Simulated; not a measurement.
# YHg2: response to strain

YHg2 is deformed so: equal xx and yy strain of +1 %. What stress and forces result, by LAPW, PAW and all-electron datasets made for the crystal?

Computed with an electronic-structure code (DFT PBEsol, scalar-relativistic, unless a step's input says otherwise).

## 1. The structure to begin with

It takes space group P6/mmm (No. 191, hexagonal). The conventional cell has a = 4.771 Å, b = 4.771 Å, c = 3.536 Å, α = 90.00°, β = 90.00°, γ = 120.00°. Around Y (site symmetry 6/mmm) lie 12 Hg at 3.27 Å and 2 Y at 3.54 Å. Around Hg (site symmetry -6m2) lie 3 Hg at 2.75 Å and 6 Y at 3.27 Å.

Coordinates:

```xyz
3
Lattice="4.7710 0.0000 0.0000 -2.3855 4.1318 0.0000 0.0000 0.0000 3.5360" Properties=species:S:1:pos:R:3 pbc="T T T"
Y     0.0000    0.0000    0.0000
Hg    0.0000    2.7545    1.7680
Hg    2.3855    1.3773    1.7680
```

Atoms are numbered in the order of the input: Y1, Hg2, Hg3.

## 2. After the deformation

Space group P6/mmm before, P6/mmm after.

## 3. Full-potential LAPW

input.yaml

```yaml
crystal:
  lattice:
    - [4.8187112239, 0.0, 0.0]
    - [-2.409355612, 4.1731263334, 0.0]
    - [0.0, 0.0, 3.536]
  atoms:
    - { symbol: "Y", position: [0.0, 0.0, 0.0] }
    - { symbol: Hg, position: [0.3333333333, 0.6666666667, 0.5] }
    - { symbol: Hg, position: [0.6666666667, 0.3333333333, 0.5] }
kpoints:
  mp_grid: { grid: [10, 10, 12] }
  band_path:
    path:
      - [0.0, 0.0, 0.0]
      - [0.5, 0.0, 0.0]
      - [0.3333333333, 0.3333333333, 0.0]
      - [0.0, 0.0, 0.0]
      - [0.0, 0.0, 0.5]
      - [0.5, 0.0, 0.5]
      - [0.3333333333, 0.3333333333, 0.5]
      - [0.0, 0.0, 0.5]
      - [0.5, 0.0, 0.5]
    npoints: 5
scf:
  occupations: { method: fermi_dirac, width: 0.03 }
hamiltonian:
  xc: pbesol
  pseudopotentials: { kind: all_electron, lapw: { basis_error: 0.001 } }
output:
  forces: true
  stress: true
  eigenvalues: true
```

On the command line:

```sh
$ dft run input.yaml --threads 1 --pin off --max-ram 4096MiB --backend cpu --events-out ev --progress --plain --runs-dir out
```

The program printed:

```text
LAPW: plane waves up to 8.426 Å⁻¹, error target 1.0e-3 eV per atom; small_component_spin mean_spin; Y in spheres of 1.391 Å, 29 of its electrons in bands, Dirac shells []; Hg in spheres of 1.391 Å, 44 of its electrons in bands, Dirac shells []
Engine: dft
Pseudopotentials: kind: all_electron
Pseudopotential: Y, LAPW, valence charge 29, Koelling and Harmon's equation, gaussian nucleus
Pseudopotential: Hg, LAPW, valence charge 44, Koelling and Harmon's equation, gaussian nucleus
Functional definition: PBEsol
  exchange = pbesol_x
  correlation = pbesol_c
Crystal: 3 atoms, lattice volume = 71.106 Å³
Basis set: ecut = 270.5271787226111 eV, 717 PW (Γ), exchange–correlation at level 2
Bands: 71, of which v1, the nominal top of the filled ones, is band 59 counted from 1 (58 counted from 0)
Symmetry: 24 space group operations
Space group: P6/mmm (ITA 191), of the structure as read, at distance tolerance 4.1e-5 Å
k-points: 98 of 1200
Non-local potential: Y, projectors of the file, none
Non-local potential: Hg, projectors of the file, none
Initial density: superposition of atomic densities (chi_scale 0.1, normalization cell, long waves kept (reshape's long-wave potential 0.00 eV rms))
Initial wavefunctions: plane waves of lowest kinetic energy (no species holds an atomic orbital)
Functional: x = pbesol(κ = 0.804, μ = 0.12345679012345678), c = pbesol(β = 0.046)
iter 1 solved again at ethr=7.65e-4 eV; its pass at ethr=1.00e-1 eV (dr2=8.95e-1 eV) is discarded
SCF iter   1: F=—  HF=-1159436.932813 eV  |F-HF|=—  |Δ(HF+E_count)|=         —  Δρ=2.68e-2  dr2=8.96e-1  ethr=7.65e-4  ⟨swp⟩=2.1  Hψ=41392  notcnv=0
preconditioner: auto → LDOS  [metal: Δε(μ)=0.018 eV  Ē_g=14.934 eV  σ=0.030 eV  W_gap=0.15  n_scr=26 (ndim 8)  ℏωp=25.3 eV  f_vac=0.070  D(μ)=2.35/eV (n_scr^D=20)  β→1.0]
iter 2 solved again at ethr=5.04e-6 eV; its pass at ethr=7.65e-4 eV (dr2=5.90e-3 eV) is discarded
SCF iter   2: F=—  HF=-1159436.506362 eV  |F-HF|=—  |Δ(HF+E_count)|=   4.26e-1  Δρ=4.41e-3  dr2=5.90e-3  ethr=5.04e-6  ⟨swp⟩=2.0  Hψ=36114  notcnv=0
SCF iter   3: F=—  HF=-1159436.259191 eV  |F-HF|=—  |Δ(HF+E_count)|=   2.47e-1  Δρ=3.19e-3  dr2=9.69e-3  ethr=5.04e-6  ⟨swp⟩=3.0  Hψ=22889  notcnv=0
SCF iter   4: F=—  HF=-1159436.229197 eV  |F-HF|=—  |Δ(HF+E_count)|=         —  Δρ=1.20e-3  dr2=1.34e-3  ethr=5.04e-6  ⟨swp⟩=2.0  Hψ=20269  notcnv=0
the basis was enlarged: its passes take 35.6 KiB over the memory plan, 1 of 1 planned eigensolver slots
SCF iter   5: F=—  HF=-1159436.228461 eV  |F-HF|=—  |Δ(HF+E_count)|=   7.36e-4  Δρ=4.81e-4  dr2=1.34e-4  ethr=1.15e-6  ⟨swp⟩=2.0  Hψ=20269  notcnv=0
SCF iter   6: F=—  HF=-1159436.228491 eV  |F-HF|=—  |Δ(HF+E_count)|=   2.99e-5  Δρ=1.23e-4  dr2=6.02e-6  ethr=1.14e-7  ⟨swp⟩=2.3  Hψ=20295  notcnv=0
SCF iter   7: F=—  HF=-1159436.228491 eV  |F-HF|=—  |Δ(HF+E_count)|=   1.32e-7  Δρ=2.54e-5  dr2=2.98e-7  ethr=5.14e-9  ⟨swp⟩=2.5  Hψ=20320  notcnv=0
SCF iter   8: F=-1159436.228491 eV  HF=-1159436.228491 eV  |F-HF|=9.08e-9  |Δ(HF+E_count)|=   1.94e-7  Δρ=7.59e-6  dr2=3.03e-8  ethr=2.55e-10  ⟨swp⟩=2.3  Hψ=20295  notcnv=0
SCF 1 converged in 8 iterations: F = -1159436.228491 eV  dr2 = 3.03e-8
NSCF: frozen V_eff on 41 k-points
SCF converged after 8 iterations
Free energy (F): -1159436.228491 eV
Harris-Foulkes:  -1159436.228491 eV  (|F-HF|=9.08e-9)
Internal energy: -1159436.222915 eV  (E = F + TS)
E sigma→0 (E₀):  -1159436.225703 eV
Entropy (-TS):   -0.005576 eV (-1.859 meV/atom)
Fermi energy:    17.520397 eV
--- Per-component energies (eV) ---
  E_band       = -12985.891956
  E_kinetic    = 1315949.477881
  E_xc         = -22909.325765
  E_electrostatic = -2452476.375030  (all electrons and nuclei)
  E_smearing   = -0.005576  (= −TS)
  E_closure    = 0.000000  (closes the sum)
  E_atoms      = -1159428.499521  (free atoms, spherical and without spin; not in F)
  Σ components = -1159436.228491   (vs F -1159436.228491, Δ=0.00e0)
  Basis errors (estimates in eV, not in F): energy 2.7e-4 per atom: plane waves 2.4e-4 (1.3e-4 summed), levels above the bands 3.0e-171, relativity 2.0e-8, radial functions 2.9e-5, core shells 2.1e-8; eigenvalues (radial functions only) 2.5e-4; not estimated: angular momenta, meshes, grids; target (lapw.basis_error) 1.0e-3; muffin-tin radii Y 1.391 Å, Hg 1.391 Å
--- Forces (eV/Å), atoms counted from 1 ---
  atom   1  Y      0.00000000     0.00000000     0.00000000
  atom   2  Hg    -0.00000000    -0.00000000     0.00000000
  atom   3  Hg     0.00000000     0.00000000     0.00000000
  max |Σ_I F_I| component: 1.85e-17 eV/Å
--- Stress (GPa, compression-positive) ---
       -0.853251       0.000000       0.000000
       -0.000000      -0.853251       0.000000
        0.000000       0.000000      -2.511687
  P = ⅓ Tr σ = -1.4061 GPa (-14.061 kbar)
--- Band table (eV; the first three rows and the last of 98) ---
  k-point 0: bands = ["-346.0247", "-328.0906", "-328.0906", "-328.0871", "-328.0871", "-328.0871", "-328.0871", "-328.0682", "-328.0682", "-328.0682", "-328.0682", "-263.9733", "-263.9704", "-263.9704", "-128.8460", "-128.8423", "-128.8423", "-128.8423", "-128.8423", "-98.0023", "-97.9955", "-76.0067", "-76.0066", "-76.0052", "-76.0052", "-76.0050", "-76.0050", "-75.9992", "-75.9992", "-75.9992", "-75.9992", "-75.9857", "-75.9855", "-75.9852", "-75.9852", "-46.4166", "-46.4166", "-46.3483", "-46.3331", "-46.3324", "-46.3324", "-25.6833", "-5.6917", "-5.6917", "-5.5070", "8.3521", "9.4806", "9.7681", "9.7681", "9.9671", "9.9671", "10.1231", "10.1231", "10.3296", "10.7590", "10.7590", "16.6742", "16.6742", "17.4083", "18.0477", "20.7319", "20.7319", "22.0853", "22.1016", "22.1016", "24.0868", "24.4763", "24.4763", "29.6538", "30.4592", "30.7037"]
  k-point 1: bands = ["-346.0247", "-328.0906", "-328.0906", "-328.0871", "-328.0871", "-328.0871", "-328.0871", "-328.0682", "-328.0682", "-328.0682", "-328.0682", "-263.9733", "-263.9704", "-263.9704", "-128.8460", "-128.8423", "-128.8423", "-128.8423", "-128.8423", "-98.0023", "-97.9955", "-76.0067", "-76.0066", "-76.0052", "-76.0052", "-76.0050", "-76.0050", "-75.9992", "-75.9992", "-75.9992", "-75.9992", "-75.9857", "-75.9855", "-75.9852", "-75.9852", "-46.4165", "-46.4165", "-46.3486", "-46.3334", "-46.3324", "-46.3324", "-25.6816", "-5.6890", "-5.6890", "-5.5317", "8.4076", "9.5584", "9.7647", "9.7647", "9.9370", "9.9370", "10.1139", "10.1139", "10.3843", "10.7491", "10.7491", "16.7979", "16.7979", "17.5248", "18.1031", "20.3745", "20.3745", "21.2256", "22.5382", "22.5382", "24.3167", "24.3167", "24.7525", "29.3825", "29.9470", "30.7786"]
  k-point 2: bands = ["-346.0247", "-328.0906", "-328.0906", "-328.0871", "-328.0871", "-328.0871", "-328.0871", "-328.0682", "-328.0682", "-328.0682", "-328.0682", "-263.9733", "-263.9704", "-263.9704", "-128.8460", "-128.8423", "-128.8423", "-128.8423", "-128.8423", "-98.0023", "-97.9955", "-76.0067", "-76.0066", "-76.0052", "-76.0052", "-76.0050", "-76.0050", "-75.9992", "-75.9992", "-75.9992", "-75.9992", "-75.9857", "-75.9855", "-75.9852", "-75.9852", "-46.4165", "-46.4165", "-46.3495", "-46.3343", "-46.3323", "-46.3323", "-25.6768", "-5.6816", "-5.6816", "-5.5986", "8.5470", "9.7420", "9.7420", "9.8086", "9.8714", "9.8714", "10.0887", "10.0887", "10.5368", "10.7222", "10.7222", "17.1548", "17.1548", "17.7172", "18.2767", "19.7929", "19.7929", "19.9914", "23.3547", "23.3547", "23.8502", "23.8502", "25.4993", "27.4570", "30.1417", "30.1417"]
  k-point 97: bands = ["-346.0247", "-328.0906", "-328.0906", "-328.0871", "-328.0871", "-328.0871", "-328.0871", "-328.0682", "-328.0682", "-328.0682", "-328.0682", "-263.9733", "-263.9704", "-263.9704", "-128.8460", "-128.8423", "-128.8423", "-128.8423", "-128.8423", "-97.9993", "-97.9984", "-76.0067", "-76.0067", "-76.0052", "-76.0051", "-76.0051", "-76.0050", "-75.9993", "-75.9992", "-75.9992", "-75.9991", "-75.9855", "-75.9854", "-75.9854", "-75.9854", "-46.4237", "-46.3804", "-46.3681", "-46.3464", "-46.3444", "-46.3246", "-25.6565", "-5.8528", "-5.6663", "-5.6636", "8.9573", "9.2759", "9.3766", "9.3950", "9.9289", "10.0715", "10.7977", "10.9187", "10.9291", "11.5123", "13.0444", "13.5033", "16.5978", "16.8448", "16.8539", "20.3203", "20.7016", "21.1033", "21.2346", "21.7817", "23.8169", "25.9950", "26.8496", "27.2241", "27.6237", "28.9254"]
```

Wall time 2.5 min (1 thread of Arm Neoverse V1, shared host); peak memory 0.92 GiB.

In short: pressure -1.41 GPa; no gap.

## 4. PAW with frozen cores

input.yaml

```yaml
crystal:
  lattice:
    - [4.8187112239, 0.0, 0.0]
    - [-2.409355612, 4.1731263334, 0.0]
    - [0.0, 0.0, 3.536]
  atoms:
    - { symbol: "Y", position: [0.0, 0.0, 0.0] }
    - { symbol: Hg, position: [0.3333333333, 0.6666666667, 0.5] }
    - { symbol: Hg, position: [0.6666666667, 0.3333333333, 0.5] }
kpoints:
  mp_grid: { grid: [10, 10, 12] }
scf:
  occupations: { method: fermi_dirac, width: 0.03 }
hamiltonian:
  xc: pbesol
  pseudopotentials: { kind: paw }
output:
  forces: true
  stress: true
  eigenvalues: true
  efg: { contact_densities: true }
```

On the command line:

```sh
$ dft run input.yaml --threads 1 --pin off --max-ram 4096MiB --backend cpu --events-out ev --progress --plain --runs-dir out
```

The program printed:

```text
Y, Hg: output.efg is read without spin–orbit coupling, which moves field gradients at and beside such atoms by some per cent and up to a factor of two; PAW files take it under magnetization.noncollinear and magnetization.spin_orbit
Engine: dft
Pseudopotentials: kind: paw
Pseudopotential: Y, paw, valence charge 11, recommended cutoff 420 eV (normal)
Pseudopotential: Hg, paw, valence charge 20, recommended cutoff 420 eV (normal)
Functional definition: PBEsol
  exchange = pbesol_x
  correlation = pbesol_c
Crystal: 3 atoms, lattice volume = 71.106 Å³
Basis set: ecut = 420 eV, 1367 PW (Γ), exchange–correlation on 72×72×48 points (8 copies of the dense FFT grid, shifted against one another)
Bands: 31, of which v1, the nominal top of the filled ones, is band 26 counted from 1 (25 counted from 0)
Symmetry: 24 space group operations
Space group: P6/mmm (ITA 191), of the structure as read, at distance tolerance 4.1e-5 Å
k-points: 98 of 1200
Non-local potential: Y, projectors of the file, l = 0: 3, l = 1: 2, l = 2: 2, l = 3: 1
Non-local potential: Hg, projectors of the file, l = 0: 3, l = 1: 2, l = 2: 2, l = 3: 1
PAW form: soft (Blöchl's): semilocal exchange-correlation on the pseudo side does not see the compensation charge
PAW frozen core: Y, regenerated for the run's functional, and the local potential with it (the file was generated under x = pbe(κ = 0.804, μ = 0.2195149727645171), c = pbe(β = 0.06672455060314922))
PAW frozen core: Hg, regenerated for the run's functional, and the local potential with it (the file was generated under x = pbe(κ = 0.804, μ = 0.2195149727645171), c = pbe(β = 0.06672455060314922))
PAW one-centre angular grid: Y, 590 points (default); XC on 64 Gauss nodes
PAW one-centre angular grid: Hg, 590 points (default); XC on 64 Gauss nodes
Initial density: superposition of atomic densities (neutral atoms: chi_scale 0, normalization atom), corrected by the library's trained network
Initial wavefunctions: pseudopotential atomic-orbital guess
Functional: x = pbesol(κ = 0.804, μ = 0.12345679012345678), c = pbesol(β = 0.046)
SCF iter   1: F=—  HF=-31132.731916 eV  |F-HF|=—  |Δ(HF+E_count)|=         —  Δρ=4.03e-3  dr2=2.14e-2  ethr=1.77e-3  ⟨swp⟩=6.0  Hψ=10954  notcnv=0
preconditioner: auto → Kerker (q_TF=auto, 2.581 Å⁻¹)  [metal: Δε(μ)=0.018 eV  Ē_g=12.014 eV  σ=0.030 eV  W_gap=0.15  n_scr=20 (ndim 8)  ℏωp=25.3 eV  f_vac=0.000  D(μ)=1.88/eV (n_scr^D=8)]
SCF iter   2: F=—  HF=-31132.729733 eV  |F-HF|=—  |Δ(HF+E_count)|=   2.18e-3  Δρ=2.28e-3  dr2=7.69e-3  ethr=4.19e-5  ⟨swp⟩=1.6  Hψ=3958  notcnv=0  defer=9
SCF iter   3: F=—  HF=-31132.727829 eV  |F-HF|=—  |Δ(HF+E_count)|=   1.90e-3  Δρ=3.99e-4  dr2=1.47e-4  ethr=1.51e-5  ⟨swp⟩=2.2  Hψ=4125  notcnv=0  defer=9
SCF iter   4: F=—  HF=-31132.727811 eV  |F-HF|=—  |Δ(HF+E_count)|=   1.75e-5  Δρ=1.51e-4  dr2=2.27e-5  ethr=2.89e-7  ⟨swp⟩=2.0  Hψ=3889  notcnv=0  defer=9
SCF iter   5: F=—  HF=-31132.727804 eV  |F-HF|=—  |Δ(HF+E_count)|=   7.36e-6  Δρ=3.28e-5  dr2=7.76e-7  ethr=4.46e-8  ⟨swp⟩=2.5  Hψ=4483  notcnv=0  defer=11
SCF iter   6: F=-31132.727804 eV  HF=-31132.727804 eV  |F-HF|=6.85e-9  |Δ(HF+E_count)|=   3.81e-8  Δρ=7.42e-6  dr2=3.63e-8  ethr=1.96e-10  ⟨swp⟩=7.1  Hψ=11451  notcnv=0
SCF 1 converged in 6 iterations: F = -31132.727804 eV  dr2 = 3.63e-8
SCF converged after 6 iterations
Free energy (F): -31132.727804 eV
Harris-Foulkes:  -31132.727804 eV  (|F-HF|=6.85e-9)
Internal energy: -31132.722229 eV  (E = F + TS)
E sigma→0 (E₀):  -31132.725016 eV
Entropy (-TS):   -0.005575 eV (-1.858 meV/atom)
Fermi energy:    14.767275 eV
--- Per-component energies (eV) ---
  E_band       = -872.511999
  E_kinetic    = 1512.466645
  E_local      = -6037.955813  (includes V_loc(G=0)·N_el)
  E_nonlocal   = 198.098320
  E_hartree    = 2558.156189
  E_xc         = -612.412721
  E_vxc        = -725.353704  (∫ρ·V_xc dr)
  E_paw        = -22370.923803  (= ΣΔE_a)
  E_vpaw       = -936.074521  (= ΣTr[D̂ρ^β])
  E_aug_tail   = 0.001764  (compensation charges beyond the density's cutoff)
  E_ewald      = -6380.958885
  E_core_change = 0.806075  (= ΣΔE_core)
  E_smearing   = -0.005575  (= −TS)
  E_closure    = -0.000000  (closes the sum)
  Σ components = -31132.727804   (vs F -31132.727804, Δ=0.00e0)
--- Forces (eV/Å), atoms counted from 1 ---
  atom   1  Y      0.00000000    -0.00000000     0.00000000
  atom   2  Hg     0.00000000    -0.00000000     0.00000000
  atom   3  Hg     0.00000000     0.00000000     0.00000000
  max |Σ_I F_I| component: 2.10e-30 eV/Å
--- Stress (GPa, compression-positive) ---
       -0.858164       0.000000       0.000000
        0.000000      -0.858164       0.000000
        0.000000       0.000000      -2.510302
  P = ⅓ Tr σ = -1.4089 GPa (-14.089 kbar)
--- PAW observables at the nuclei: V_zz in 10²¹ V/m², potentials from the cell's mean, atoms counted from 1 ---
  atom   1  Y  V_zz =    -1.945584   η = 0.0000   by run symmetry: allowed
            electrostatic potential = -5720.427218 V   contact ρ = 443149.140306 e/Å³
  atom   2  Hg V_zz =   +29.689702   η = 0.0000   by run symmetry: allowed
            electrostatic potential = -16794.785672 V   contact ρ = 14111750.088276 e/Å³
  atom   3  Hg V_zz =   +29.689702   η = 0.0000   by run symmetry: allowed
            electrostatic potential = -16794.785672 V   contact ρ = 14111750.088276 e/Å³
--- Band table (eV; the first three rows and the last of 98) ---
  k-point 0: bands = ["-100.7615", "-100.7548", "-49.1734", "-49.1734", "-49.1029", "-49.0893", "-49.0893", "-49.0877", "-28.4365", "-8.4459", "-8.4459", "-8.2612", "5.5990", "6.7280", "7.0142", "7.0142", "7.2141", "7.2141", "7.3692", "7.3692", "7.5771", "8.0061", "8.0061", "13.9210", "13.9210", "14.6553", "15.2955", "17.9783", "17.9783", "19.3324", "19.3480"]
  k-point 1: bands = ["-100.7615", "-100.7548", "-49.1734", "-49.1734", "-49.1032", "-49.0893", "-49.0893", "-49.0880", "-28.4347", "-8.4432", "-8.4432", "-8.2859", "5.6545", "6.8058", "7.0108", "7.0108", "7.1840", "7.1840", "7.3601", "7.3601", "7.6318", "7.9962", "7.9962", "14.0447", "14.0447", "14.7717", "15.3509", "17.6209", "17.6209", "18.4728", "19.7847"]
  k-point 2: bands = ["-100.7615", "-100.7548", "-49.1734", "-49.1734", "-49.1041", "-49.0893", "-49.0893", "-49.0888", "-28.4299", "-8.4358", "-8.4358", "-8.3528", "5.7940", "6.9885", "6.9885", "7.0559", "7.1181", "7.1181", "7.3348", "7.3348", "7.7843", "7.9693", "7.9693", "14.4015", "14.4015", "14.9641", "15.5245", "17.0394", "17.0394", "17.2386", "20.6012"]
  k-point 97: bands = ["-100.7585", "-100.7577", "-49.1806", "-49.1373", "-49.1250", "-49.1010", "-49.0990", "-49.0815", "-28.4097", "-8.6069", "-8.4206", "-8.4178", "6.2035", "6.5231", "6.6234", "6.6416", "7.1759", "7.3185", "8.0447", "8.1658", "8.1760", "8.7583", "10.2915", "10.7505", "13.8449", "14.0919", "14.1004", "17.5671", "17.9483", "18.3497", "18.4812"]
```

Run time: 13 s. Hardware: 1 thread of Arm Neoverse V1, shared host; peak memory 0.5 GiB.

Read from it: pressure -1.41 GPa; no gap; Vzz Y1 -1.95 (η = 0.00), Hg2 29.69 (η = 0.00) (10²¹ V/m²).

(Part 1 of 2 ends here.)
